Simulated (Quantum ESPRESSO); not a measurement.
**AlAg: equation of state with LDA**

The system is AlAg.

```xyz
2
Lattice="2.9264 0.0000 0.0000 -1.4632 2.5343 0.0000 0.0000 0.0000 4.4276" Properties=species:S:1:pos:R:3 pbc="T T T"
Ag    1.4632    0.8448    0.0000
Al    0.0000    0.0000    2.2138
```

The cell comes from a database or a generator and needn't be the stable form of this composition.

```json
{
  "Program": "Quantum ESPRESSO 7.5",
  "Task": "equation of state",
  "Functional": "LDA",
  "Potentials or basis": "GBRV 1.5 LDA",
  "Cutoff": "762 eV",
  "Density cutoff": "6095 eV",
  "k mesh": "10 × 10 × 6",
  "Occupations": "fermi-dirac, width 0.05 eV",
  "Spin": "no spin polarisation",
  "Form of the LDA correlation": "PZ81",
  "Mixing beta": "0.5",
  "Most SCF iterations": "120",
  "SCF threshold": "4e-10 Ry"
}
```

* Equilibrium volume: 15.69 Å³/atom
* Bulk modulus at fixed shape and positions: 119 GPa
* Pressure derivative of the bulk modulus: 5.1

Energy against volume, from the lowest point:
| volume (Å³/atom) | energy (meV/atom) |
| --- | --- |
| 15.433 | 1.56 |
| 15.762 | 0.00 |
| 16.090 | 3.42 |
| 16.418 | 11.18 |
| 16.747 | 22.79 |
| 17.075 | 37.78 |
| 17.404 | 55.73 |

All runs of the series together: 95 s on 2 threads of Arm Neoverse V2 (shared host).

Caveat: the cell was scaled at fixed shape and fractional positions, which overstates the stiffness of a crystal with free parameters, most of all of layers and chains.
